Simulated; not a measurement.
**Te2Mo: lattice vibrations and screening**

Aim: for Te2Mo, relax to small forces and stress, compute the phonons at Γ and, if it has a gap, its response to an electric field and read the electric field gradients at the nuclei.

Method: DFT PBE+D3(BJ), scalar-relativistic, plane waves, PAW.

1 further run of the same task is left out (set aside as unsound or not needed).

**What was measured.**

Measured properties of orthorhombic Td-MoTe₂ (Pmn2₁)

Single-crystal X-ray diffraction at 100 K, on annealed crystals grown from a Te-rich flux, gives a = 3.4582 ± 0.001, b = 6.3043 ± 0.0018 and c = 13.859 ± 0.004 Å, with a volume of 302.1 ± 0.2 Å³ for four formula units [1]. Neutron diffraction on quenched powder containing a little metallic Te gives 302.500 ± 0.013 Å³ at 3 K [2]. The colder cell is the larger, against normal thermal expansion, so the difference probably reflects sample or calibration. A synchrotron powder value of 299.24 ± 0.15 Å³ at 95 K [3] is doubtful: it comes from a poor single-phase fit to a powder in which phases coexist. Thermal expansion and zero-point motion make the measured cells slightly larger than a static one.

High-pressure X-ray diffraction at 135 K, on a crystal in helium, shows Td turning into monoclinic 1T′ at about 0.8 GPa on compression and reverting at about 0.4 GPa on release [7]. The hysteresis means that neither figure is an equilibrium pressure.

Polarized Raman scattering at 150 K, on cleaved vapour-transport crystals, gives these modes in cm⁻¹, among others [4]:
- A₁: about 13 (interlayer shear along b), 77, 112.5, 128 (out-of-plane) and 165
- A₂: 96, 108, 188 and 194
- B₁: 92 and 115
- B₂: 88 and 159

The assignments rest on symmetry analysis and comparison with calculation [4]. Another A₁ mode lies within a few cm⁻¹ of the one at 128 cm⁻¹ [4], so the two are easily interchanged.

Quantum oscillations with the field along c give two main frequencies, 231 T (α) and 242 T (β), in both Shubnikov–de Haas and de Haas–van Alphen signals [5]. The same pair reported at 2 K [6] is probably not an independent determination. The cyclotron masses are 0.85 m₀ (α) and 0.8 m₀ (β) for this direction, and about 1.5 m₀ for both orbits with the field along a [5].

Low-temperature heat capacity of a single crystal gives an electronic coefficient of about 2.6 mJ/(mol K²) and a Debye temperature of about 120 K [6]. The latter depends on convention: counting three atoms per formula unit instead of one raises it by a factor of about 1.4. Many-body interactions generally raise both the electronic coefficient and the cyclotron masses above their bare band values.

Resistivity shows superconductivity that depends on sample quality: the transition midpoint rises from about 0.13 K to about 0.435 K between flux-grown crystals of lowest and highest resistivity ratio [5]. A vapour-transport crystal has its onset near 0.3 K and reaches zero resistance at 0.10 K [7].

Reflectivity, converted by Kramers–Kronig analysis, gives peaks in the in-plane optical conductivity at 50, 100 and 550 meV [8]. The lower two are ascribed to flat bands around Γ, while the third is not reproduced by the source's own calculation [8]. The light was unpolarized, so the comparison is with the average of the a and b responses [8].

Sources

[1] "MoTe2: A Type-II Weyl Topological Metal" (2015, arXiv:1511.07440)
[2] "Mechanical control of crystal symmetry and superconductivity in Weyl semimetal MoTe$_2$" (2018, arXiv:1804.09093)
[3] "An Assessment of Thermally Driven Local Structural Phase Changes in 1$T$$'$- MoTe$_2$" (2023, arXiv:2312.03267)
[4] "Raman signatures of inversion symmetry breaking and structural phase transition in type-II Weyl semimetal MoTe2" (2016, arXiv:1606.05071)
[5] "Bulk Fermi-surface of the Weyl type-II semi-metallic candidate MoTe2" (2016, arXiv:1605.09065)
[6] "Transport properties of semimetallic transition metal dichalcogenides" (2018, arXiv:1807.08227)
[7] "Superconductivity in Weyl Semimetal Candidate MoTe2" (2015, arXiv:1508.03502)
[8] "Optical evidence of type-II Weyl semimetals MoTe$_2$ and WTe$_2$" (2019, arXiv:1902.09888)

The values used for the comparison:

“Raman signatures of inversion symmetry breaking and structural phase transition in type-II Weyl semimetal MoTe2”, 2016, arxiv:1606.05071 reports, for a bulk crystal of Te2Mo at 150 K: Raman line 77 cm⁻¹.

How close the calculation comes is told below.

## (1) The structure to begin with

The structure is orthorhombic, space group Pmn2_1 (No. 31). The conventional cell has a = 3.470 Å, b = 6.332 Å, c = 13.276 Å, α = 90.00°, β = 90.00°, γ = 90.00°. Mo (site symmetry m) has 6 Te at 2.70 to 2.80 Å and 2 Mo at 2.88 Å as nearest neighbours. Mo (site symmetry m) is surrounded by 6 Te at 2.71 to 2.80 Å and 2 Mo at 2.88 Å. Around Te (site symmetry m) lie 3 Mo at 2.70 to 2.71 Å. Te (site symmetry m) has 3 Mo at 2.78 to 2.80 Å as nearest neighbours. Te (site symmetry m) has 3 Mo at 2.79 to 2.80 Å as nearest neighbours.

Structure file:

```cif
data_structure
_symmetry_space_group_name_H-M 'Pmn2_1'
_symmetry_Int_Tables_number 31
_cell_length_a 3.4700
_cell_length_b 6.3316
_cell_length_c 13.2756
_cell_angle_alpha 90.000
_cell_angle_beta 90.000
_cell_angle_gamma 90.000
_cell_volume 291.67
loop_
_atom_site_label
_atom_site_type_symbol
_atom_site_symmetry_multiplicity
_atom_site_Wyckoff_symbol
_atom_site_fract_x
_atom_site_fract_y
_atom_site_fract_z
_atom_site_occupancy
Mo1 Mo 2 a 0.00000 0.60465 0.49872 1
Mo2 Mo 2 a 0.00000 0.03312 0.01335 1
Te1 Te 2 a 0.00000 0.86022 0.66118 1
Te2 Te 2 a 0.00000 0.64271 0.11265 1
Te3 Te 2 a 0.00000 0.29282 0.85100 1
Te4 Te 2 a 0.00000 0.21452 0.39890 1
```

It is the result of an earlier relaxation at this level (volume 24.31 Å³/atom; gap on the mesh: none (metal)).

## (2) Tight relaxation for the response runs, with the smearing for a metal

Response functions are second derivatives at a minimum, so forces and stress are first brought close to zero on the mesh and occupations that the response runs use.

The input, input.yaml:

```yaml
crystal:
  lattice:
    - [3.4700314887, 0.0, 0.0]
    - [0.0, 6.3315785234, 0.0]
    - [0.0, 0.0, 13.2755757828]
  atoms:
    - { symbol: Mo, position: [0.0, 0.6046469657, 0.4987231295] }
    - { symbol: Mo, position: [0.5, 0.3953530343, 0.9987231295] }
    - { symbol: Mo, position: [0.0, 0.0331176915, 0.0133519761] }
    - { symbol: Mo, position: [0.5, 0.9668823085, 0.5133519761] }
    - { symbol: Te, position: [0.0, 0.8602227053, 0.6611848782] }
    - { symbol: Te, position: [0.5, 0.1397772947, 0.1611848782] }
    - { symbol: Te, position: [0.0, 0.6427067186, 0.1126540882] }
    - { symbol: Te, position: [0.5, 0.3572932814, 0.6126540882] }
    - { symbol: Te, position: [0.0, 0.2928197524, 0.8510049598] }
    - { symbol: Te, position: [0.5, 0.7071802476, 0.3510049598] }
    - { symbol: Te, position: [0.0, 0.2145244511, 0.3989019682] }
    - { symbol: Te, position: [0.5, 0.7854755489, 0.8989019682] }
basis:
  ecutwfc: 420
kpoints:
  mp_grid: { grid: [10, 6, 4] }
hamiltonian:
  xc: pbe
  dispersion: d3bj
scf:
  occupations: { method: fermi_dirac, width: 0.15 }
output:
  forces: true
  stress: true
  eigenvalues: true
relax:
  adjacent_minimum: "off"
  f_tol: 0.001
  max_steps: 60
  cell: { stress_tol: 0.01 }
```

On the command line:

```bash
> dft run input.yaml --threads 8 --pin off --max-ram 22528MiB --backend cpu --events-out ev --progress --plain --runs-dir out
```

Log:

```text
Warning: RAYON_NUM_THREADS=8 ignored (pool sized by the plan → 8); use --threads N
band count auto-derived: 113 (N_el = 184.0; filled up to band 92; 111 by the electrons, moments and atoms)
Engine: dft, aarch64-unknown-linux-gnu
Pseudopotentials: kind: paw
Pseudopotential: Mo, paw, valence charge 14, recommended cutoff 420 eV (normal), Mo.paw
Pseudopotential: Te, paw, valence charge 16, recommended cutoff 420 eV (normal), Te.paw
Functional definition: PBE
  parameter kappa = 0.804
  parameter beta = 0.06672455060314922
  exchange = pbe_x(kappa = kappa, mu = beta*pi^2/3)
  correlation = pbe_c(beta = beta)
Crystal: 12 atoms, lattice volume = 291.675 Å³
Basis set: ecut = 420 eV, 5703 PW (Γ), exchange–correlation on 48×90×180 points (8 copies of the dense FFT grid, shifted against one another)
Bands: 113, of which v1, the nominal top of the filled ones, is band 92 counted from 1 (91 counted from 0)
Symmetry: 4 space group operations
Space group: Pmn21 (ITA 31), of the structure as read, at distance tolerance 6.6e-5 Å
k-points: 72 of 240 (time reversal used)
Non-local potential: Mo, projectors of the file, l = 0: 3, l = 1: 2, l = 2: 2, l = 3: 1
Non-local potential: Te, projectors of the file, l = 0: 2, l = 1: 2, l = 2: 2, l = 3: 2
PAW form: soft (Blöchl's): semilocal exchange-correlation on the pseudo side does not see the compensation charge
PAW one-centre angular grid: Mo, 590 points (default); XC on 64 Gauss nodes
PAW one-centre angular grid: Te, 590 points (default); XC on 64 Gauss nodes
Initial density: superposition of atomic densities (neutral atoms: chi_scale 0, normalization atom), corrected by the library's trained network
Initial wavefunctions: pseudopotential atomic-orbital guess
Functional: x = pbe(κ = 0.804, μ = 0.2195149727645171), c = pbe(β = 0.06672455060314922)
SCF iter   1: F=—  HF=-75673.176878 eV  |F-HF|=—  |Δ(HF+E_count)|=         —  Δρ=3.90e-3  dr2=2.31e-2  ethr=1.77e-3  ⟨swp⟩=6.8  Hψ=30430  notcnv=0  defer=27
preconditioner: auto → LDOS  [metal: Δε(μ)=0.008 eV  Ē_g=7.645 eV  σ=0.150 eV  W_gap=0.01  n_scr=84 (ndim 8)  ℏωp=18.4 eV  f_vac=0.011  D(μ)=4.38/eV (n_scr^D=16)  β→1.0]
SCF iter   2: F=—  HF=-75673.193467 eV  |F-HF|=—  |Δ(HF+E_count)|=   1.66e-2  Δρ=1.44e-3  dr2=2.16e-2  ethr=1.26e-5  ⟨swp⟩=2.8  Hψ=17721  notcnv=0  defer=27
SCF iter   3: F=—  HF=-75673.191135 eV  |F-HF|=—  |Δ(HF+E_count)|=   2.33e-3  Δρ=6.21e-4  dr2=3.56e-3  ethr=1.17e-5  ⟨swp⟩=2.0  Hψ=9758  notcnv=0  defer=27
SCF iter   4: F=—  HF=-75673.190803 eV  |F-HF|=—  |Δ(HF+E_count)|=   3.33e-4  Δρ=1.75e-4  dr2=2.57e-4  ethr=1.93e-6  ⟨swp⟩=1.1  Hψ=8241  notcnv=0  defer=27
SCF iter   5: F=—  HF=-75673.190781 eV  |F-HF|=—  |Δ(HF+E_count)|=   2.23e-5  Δρ=3.42e-5  dr2=9.15e-6  ethr=1.40e-7  ⟨swp⟩=2.0  Hψ=9272  notcnv=0  defer=27
SCF iter   6: F=—  HF=-75673.190764 eV  |F-HF|=—  |Δ(HF+E_count)|=   1.70e-5  Δρ=7.21e-6  dr2=2.37e-7  ethr=4.97e-9  ⟨swp⟩=2.1  Hψ=11368  notcnv=0  defer=27
SCF iter   7: F=-75673.190764 eV  HF=-75673.190764 eV  |F-HF|=8.88e-10  |Δ(HF+E_count)|=   6.53e-8  Δρ=1.92e-6  dr2=1.15e-8  ethr=5.43e-11  ⟨swp⟩=11.2  Hψ=33963  notcnv=0
SCF 1 converged in 7 iterations: F = -75673.190764 eV  dr2 = 1.15e-8
relax step   1: F+E_penalty+E_count = -75673.19076362 eV  Δ(F+E_penalty+E_count) = +0.000e0 eV  max|allowed force component| = 3.432e-2 eV/Å  Δτ_max = 0.0000 Å  P = +0.046 GPa  Ω = 291.675 Å³  (7 SCF iters, dr2 threshold 1.00e-7 eV, accepted)
[... 13 lines left out ...]
relax step   2: F+E_penalty+E_count = -75673.18899900 eV  Δ(F+E_penalty+E_count) = +1.765e-3 eV  max|allowed force component| = 5.875e-2 eV/Å  Δτ_max = 0.0366 Å  P = -0.172 GPa  Ω = 292.052 Å³  energy of the carried Pulay correction = -7.725e-5 eV  (6 SCF iters, dr2 threshold 1.59e-7 eV, rejected (line search))
[... 15 lines left out ...]
relax step   3: F+E_penalty+E_count = -75673.19224673 eV  Δ(F+E_penalty+E_count) = -1.483e-3 eV  max|allowed force component| = 7.593e-3 eV/Å  Δτ_max = 0.0182 Å  P = +0.014 GPa  Ω = 291.696 Å³  energy of the carried Pulay correction = -4.266e-6 eV  (10 SCF iters, accepted)
[... 9 lines left out ...]
relax step   4: F+E_penalty+E_count = -75673.19223542 eV  Δ(F+E_penalty+E_count) = +1.131e-5 eV  max|allowed force component| = 3.472e-3 eV/Å  Δτ_max = 0.0016 Å  P = -0.018 GPa  Ω = 291.797 Å³  energy of the carried Pulay correction = -2.502e-5 eV  (5 SCF iters, dr2 threshold 3.60e-9 eV, accepted)
[... 9 lines left out ...]
relax step   5: F+E_penalty+E_count = -75673.19225407 eV  Δ(F+E_penalty+E_count) = -1.865e-5 eV  max|allowed force component| = 7.598e-4 eV/Å  Δτ_max = 0.0009 Å  P = -0.001 GPa  Ω = 291.738 Å³  energy of the carried Pulay correction = -1.303e-5 eV  (5 SCF iters, dr2 threshold 1.24e-9 eV, accepted)
[... 10 lines left out ...]
relax step   6: F+E_penalty+E_count = -75673.19226457 eV  Δ(F+E_penalty+E_count) = -1.050e-5 eV  max|allowed force component| = 7.570e-4 eV/Å  Δτ_max = 0.0000 Å  P = -0.001 GPa  Ω = 291.738 Å³  stress off target by 2.42e-3 GPa  SCF on the basis re-selected at this cell (its energy is not comparable with the rows above)  (6 SCF iters)
basis re-selected at this cell: Δ(F+E_penalty+E_count) = -1.050e-5 eV, ΔP = -0.000 GPa vs the last step (what re-selecting the basis moved, of the pressure what is left beyond the Pulay correction that the steps carried, after the strain that the cell walked since its last selection, with what the two solves' SCF thresholds leave and, on support functions, any second-order correction that the steps lacked; it is no measure of the basis error at this ecutwfc). This SCF's stress stands 2.42e-3 GPa from its target on what of the cell is left free (relax.cell.stress_tol is 1.00e-2 GPa) and its largest allowed force component is 7.57e-4 eV/Å (relax.f_tol is 1.00e-3 eV/Å): within both
SCF converged after 6 iterations
Free energy (F): -75673.192265 eV
Harris-Foulkes:  -75673.192265 eV  (|F-HF|=0.00e0)
Internal energy: -75672.853873 eV  (E = F + TS)
E sigma→0 (E₀):  -75673.023069 eV
Entropy (-TS):   -0.338391 eV (-28.199 meV/atom)
Fermi energy:    13.267659 eV
--- Per-component energies (eV) ---
  E_band       = -2204.035177
  E_kinetic    = 3220.991539
  E_local      = -14002.840029  (includes V_loc(G=0)·N_el)
  E_nonlocal   = -1906.174904
  E_hartree    = 7930.076630
  E_xc         = -1733.168552
  E_vxc        = -1756.118117  (∫ρ·V_xc dr)
  E_paw        = -50107.363635  (= ΣΔE_a)
  E_vpaw       = -3620.045721  (= ΣTr[D̂ρ^β])
  E_aug_tail   = -0.001249  (compensation charges beyond the density's cutoff)
  E_ewald      = -19067.762552
  E_disp       = -6.611122  (pairwise vdW)
  E_smearing   = -0.338391  (= −TS)
  E_closure    = 0.000000  (closes the sum)
  Σ components = -75673.192265   (vs F -75673.192265, Δ=0.00e0)
--- Forces (eV/Å), atoms counted from 1 ---
  atom   1  Mo     0.00000000     0.00012817     0.00075698
  atom   2  Mo    -0.00000000    -0.00012817     0.00075698
  atom   3  Mo     0.00000000    -0.00008012    -0.00054605
  atom   4  Mo    -0.00000000     0.00008012    -0.00054605
  atom   5  Te     0.00000000    -0.00011364     0.00018707
  atom   6  Te    -0.00000000     0.00011364     0.00018707
  atom   7  Te    -0.00000000    -0.00003589     0.00011598
  atom   8  Te     0.00000000     0.00003589     0.00011598
  atom   9  Te     0.00000000    -0.00006608    -0.00041168
  atom  10  Te     0.00000000     0.00006608    -0.00041168
  atom  11  Te    -0.00000000    -0.00037777    -0.00010234
  atom  12  Te     0.00000000     0.00037777    -0.00010234
  max |Σ_I F_I| component: 8.35e-8 eV/Å
--- Stress (GPa, compression-positive) ---
        0.001488       0.000000      -0.000000
        0.000000      -0.000999      -0.000000
       -0.000000      -0.000000      -0.002416
  P = ⅓ Tr σ = -0.0006 GPa (-0.006 kbar)
--- Band table (eV; the first three rows and the last of 72) ---
  k-point 0: bands = ["-47.8111", "-47.8111", "-47.7521", "-47.7521", "-23.8448", "-23.8440", "-23.8322", "-23.8322", "-23.8314", "-23.8313", "-23.8218", "-23.8211", "-23.8068", "-23.8062", "-23.7950", "-23.7930", "-23.7927", "-23.7925", "-23.7888", "-23.7886", "-23.7823", "-23.7823", "-23.7777", "-23.7770", "-23.7766", "-23.7748", "-23.7707", "-23.7693", "-23.7678", "-23.7665", "-23.7662", "-23.7658", "-23.7499", "-23.7498", "-23.7385", "-23.7384", "-23.7150", "-23.7146", "-23.7068", "-23.7068", "-23.7004", "-23.6999", "-23.6953", "-23.6951", "-22.0657", "-22.0657", "-21.9616", "-21.9615", "-21.9579", "-21.9579", "-21.8078", "-21.8076", "-21.8010", "-21.8010", "-21.6529", "-21.6529", "-0.1634", "0.3246", "0.7373", "1.5232", "1.7059", "1.9477", "2.0269", "2.3447", "7.1109", "7.2367", "7.5849", "7.9489", "8.5249", "8.8190", "8.9170", "9.1038", "9.4870", "10.6062", "10.6095", "10.6903", "10.7370", "10.7611", "11.0597", "11.1348", "11.2470", "11.4244", "11.7959", "11.9675", "12.2121", "12.4492", "12.6337", "12.7950", "12.9052", "13.0569", "13.3939", "13.6672", "13.6716", "13.9033", "14.0677", "14.2071", "14.3427", "15.0748", "15.1604", "15.1942", "15.5112", "16.0426", "16.0561", "16.2103", "16.2398", "16.4690", "16.6739", "16.9588", "17.7516", "17.8484", "18.3589", "18.6695", "19.0178"]
[... 3 lines left out ...]
--- Relaxed structure (5 steps of the walk, 4 accepted, 1 SCFs on fresh bases) ---
  F+E_penalty+E_count = -75673.19226457 eV   max|allowed force component| = 7.570e-4 eV/Å   (the final SCF, on the basis selected at the relaxed cell)
  cell:  # Å, volume = 291.7384 Å³
    - [3.4636383049617443, -3.023167636341749e-34, -2.5193063636181244e-34]
    - [-5.516210253777966e-34, 6.349515158817756, 7.263784367051659e-19]
    - [-9.638310966115327e-34, 1.5230154609680131e-18, 13.265403807409504]
  atoms:
    - { symbol: Mo, position: [-2.601646885255645e-36, 0.6021969340330656, 0.49902103801301884] }
    - { symbol: Mo, position: [0.5, 0.39780306596693443, 0.999021038013019] }
    - { symbol: Mo, position: [-2.601646885255588e-36, 0.03471550784128558, 0.013050902140215698] }
    - { symbol: Mo, position: [0.5, 0.9652844921587145, 0.5130509021402159] }
    - { symbol: Te, position: [-6.07050939892971e-36, 0.8582557374438073, 0.661118031206869] }
    - { symbol: Te, position: [0.5, 0.1417442625561927, 0.1611180312068688] }
    - { symbol: Te, position: [-2.6016468852556075e-36, 0.645497539757698, 0.11265569951031897] }
    - { symbol: Te, position: [0.5, 0.35450246024230186, 0.6126556995103187] }
    - { symbol: Te, position: [2.5149253224137366e-35, 0.29422034577364337, 0.8510664491022448] }
    - { symbol: Te, position: [0.5, 0.7057796542263567, 0.3510664491022449] }
    - { symbol: Te, position: [4.3360781420926346e-36, 0.21332033443177745, 0.39890888002733277] }
    - { symbol: Te, position: [0.5, 0.7866796655682226, 0.8989088800273329] }
```

Run time: 7.3 min. Hardware: 8 threads of Arm Neoverse N1, shared host; peak memory 2.7 GiB.

Relaxation path:

| step | E - E(step 1) (eV/cell) | largest force component (eV/Å) | pressure (GPa) | volume (Å³) |
| --- | --- | --- | --- | --- |
| 1 | 0.0000 | 0.0343 | 0.05 | 291.67 |
| 2 | 0.0018 | 0.0588 | -0.17 | 292.05 |
| 3 | -0.0015 | 0.0076 | 0.01 | 291.70 |
| 4 | -0.0015 | 0.0035 | -0.02 | 291.80 |
| 5 | -0.0015 | 0.0008 | 0.00 | 291.74 |
| 6 | -0.0015 | 0.0008 | 0.00 | 291.74 |

Step 1 is the start. Step 6 repeats the geometry before it on a plane-wave basis chosen anew for that cell, so its energy need not be comparable with the rows above. Step 2 was tried and not accepted.

|  | before | after | change |
| --- | --- | --- | --- |
| a (Å) | 3.470 | 3.464 | -0.2 % |
| b (Å) | 6.332 | 6.350 | +0.3 % |
| c (Å) | 13.276 | 13.265 | -0.1 % |
| volume (Å³/atom) | 24.31 | 24.31 | 0.0 % |
| shortest distance (Å) | 2.696 | 2.696 | 0.0 % |
| space group (0.01 Å) | Pmn2_1 | Pmn2_1 | same |

The run keeps the 4 symmetry operations of the start, so it could not have lowered the symmetry.

[end of part 1 of 3]
